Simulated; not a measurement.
**Molecular dynamics of Li$_{7}$C$_{4}$O$_{12}$**

Input file:

```yaml
accuracy: low
crystal:
  lattice:
    - [-2.2284, -3.859702, 0.0]
    - [6.6852, -3.859702, 0.0]
    - [0.0, 0.0, 5.1254]
  atoms:
    - { symbol: Li, position: [0.0, 0.3333333, 0.0] }
    - { symbol: Li, position: [0.0, 0.6666667, 0.5] }
    - { symbol: Li, position: [0.0, 0.6666667, 0.0] }
    - { symbol: Li, position: [0.0, 0.3333333, 0.5] }
    - { symbol: C, position: [0.5, 0.5, 0.25] }
    - { symbol: C, position: [0.5, 0.5, 0.75] }
    - { symbol: O, position: [0.35445, 0.64555, 0.25] }
    - { symbol: O, position: [0.2089, 0.5, 0.75] }
    - { symbol: O, position: [0.35445, 0.35445, 0.25] }
    - { symbol: O, position: [0.14555, 0.85445, 0.75] }
    - { symbol: O, position: [0.7911, 0.5, 0.25] }
    - { symbol: O, position: [0.14555, 0.14555, 0.75] }
    - { symbol: Li, position: [0.5, 0.8333333, 0.0] }
    - { symbol: Li, position: [0.5, 0.1666667, 0.5] }
    - { symbol: Li, position: [0.5, 0.1666667, 0.0] }
    - { symbol: C, position: [0.0, 0.0, 0.25] }
    - { symbol: C, position: [0.0, 0.0, 0.75] }
    - { symbol: O, position: [0.85445, 0.14555, 0.25] }
    - { symbol: O, position: [0.7089, 0.0, 0.75] }
    - { symbol: O, position: [0.85445, 0.85445, 0.25] }
    - { symbol: O, position: [0.64555, 0.35445, 0.75] }
    - { symbol: O, position: [0.2911, 0.0, 0.25] }
    - { symbol: O, position: [0.64555, 0.64555, 0.75] }
basis:
  ecutwfc: 420.0
kpoints:
  mp_grid: { grid: [2, 2, 2] }
hamiltonian:
  xc: pbe
scf:
  occupations: { method: fermi_dirac, width: 0.05 }
  lower_state_search: "off"
md:
  timestep: 1
  n_steps: 160
  ensemble: nve
  temperature: 3000.0
  initial_velocities: maxwell_boltzmann
  seed: 481417
```

Command:

```bash
$ dft run input.yaml --threads 1 --pin off --max-ram 3072MiB --backend cpu --events-out ev --progress --plain --runs-dir out
```

It starts from an unrelaxed structure (largest force component 1.48 eV/Å).

Output, in part (step lines):

```
md step     0: t =     0.00 fs  T =  3000.0 K  F+E_penalty+E_count = -9254.89492913 eV  E_kin = 8.531160 eV  conserved = -9246.36376920 eV  (12 SCF iters)
md step     1: t =     1.00 fs  T =  2959.4 K  F+E_penalty+E_count = -9254.77892915 eV  E_kin = 8.415590 eV  conserved = -9246.36333922 eV  (10 SCF iters)
md step     2: t =     2.00 fs  T =  2845.2 K  F+E_penalty+E_count = -9254.45145031 eV  E_kin = 8.090998 eV  conserved = -9246.36045247 eV  (10 SCF iters)
md step     3: t =     3.00 fs  T =  2674.9 K  F+E_penalty+E_count = -9253.96193208 eV  E_kin = 7.606605 eV  conserved = -9246.35532732 eV  (11 SCF iters)
md step     4: t =     4.00 fs  T =  2476.8 K  F+E_penalty+E_count = -9253.39285887 eV  E_kin = 7.043414 eV  conserved = -9246.34944441 eV  (13 SCF iters)
md step     5: t =     5.00 fs  T =  2282.6 K  F+E_penalty+E_count = -9252.83633415 eV  E_kin = 6.491091 eV  conserved = -9246.34524309 eV  (8 SCF iters)
md step     6: t =     6.00 fs  T =  2114.7 K  F+E_penalty+E_count = -9252.35812344 eV  E_kin = 6.013729 eV  conserved = -9246.34439413 eV  (7 SCF iters)
md step     7: t =     7.00 fs  T =  1978.8 K  F+E_penalty+E_count = -9251.97347988 eV  E_kin = 5.627093 eV  conserved = -9246.34638701 eV  (7 SCF iters)
[... lines left out ...]
md step   160: t =   160.00 fs  T =  1457.6 K  F+E_penalty+E_count = -9250.48917134 eV  E_kin = 4.144969 eV  conserved = -9246.34420226 eV  (14 SCF iters)
```

The steps, from the saved trajectory:

```csv
time (fs),T (K),potential energy less start (eV),conserved less start (meV/atom)
0.0,3000,0.000,0.00
5.0,2283,2.059,0.81
10.0,1651,3.849,0.52
15.0,1135,5.323,0.84
20.0,1162,5.242,0.64
25.0,1277,4.909,0.39
30.0,1100,5.422,0.80
35.0,1222,5.070,0.58
40.0,1508,4.256,0.60
45.0,1864,3.240,0.41
50.0,1657,3.833,0.56
55.0,1271,4.937,0.81
60.0,1278,4.912,0.65
65.0,1378,4.626,0.53
70.0,1576,4.061,0.51
75.0,1728,3.625,0.37
80.0,1335,4.752,0.75
85.0,1301,4.849,0.71
90.0,1570,4.080,0.62
95.0,1881,3.186,0.18
100.0,1587,4.031,0.59
105.0,1447,4.430,0.55
110.0,1454,4.411,0.62
115.0,1566,4.096,0.78
120.0,1899,3.134,0.15
125.0,1388,4.603,0.89
130.0,1307,4.823,0.30
135.0,1029,5.627,0.92
140.0,1314,4.808,0.53
145.0,1522,4.216,0.60
150.0,1754,3.558,0.59
155.0,1802,3.415,0.33
160.0,1458,4.406,0.85
```

All steps were run. The conserved energy stayed within 0.94 meV per atom of its start (net change 0.85 meV per atom), so the integration is sound. The temperature averaged 0.50 of the 3000 K drawn at the start: a run that starts near a minimum puts about half its kinetic energy into the potential. A run of 0.16 ps of so small a system gives no equilibrium averages. Limits of this set-up: coarse k mesh, odd electron count without spin, low accuracy level.

Mean squared displacements from the first frame to the last, about the centre of mass: Li 0.07 Å², C 0.07 Å², O 0.11 Å².

Last frame:

```xyz
23
Lattice="-2.2284 -3.8597 0.0000 6.6852 -3.8597 0.0000 0.0000 0.0000 5.1254" Properties=species:S:1:pos:R:3
Li 2.175 -1.080 -0.016
Li 4.405 -2.425 2.711
Li 4.460 -2.513 -0.228
Li 2.210 -1.497 2.616
C 2.506 -3.953 1.250
C 2.071 -3.729 3.614
O 3.727 -3.956 0.829
O 2.731 -2.644 3.817
O 1.883 -2.916 1.433
O 5.337 -3.804 3.871
O 1.627 -5.007 1.260
O 0.491 -1.293 4.048
Li 4.481 -5.300 -0.060
Li 0.062 -2.308 2.546
Li -0.018 -2.984 -0.138
C 0.116 0.110 1.348
C -0.106 -0.195 4.040
O -0.970 -3.655 1.665
O -1.701 -2.996 4.286
O 3.891 -6.498 1.295
O 0.754 -3.884 3.652
O -0.622 -0.973 1.258
O 2.831 -4.755 3.449
```

Time of the run: 15 min on 1 thread of Arm Neoverse V1 (shared host), peak memory 0.49 GiB.
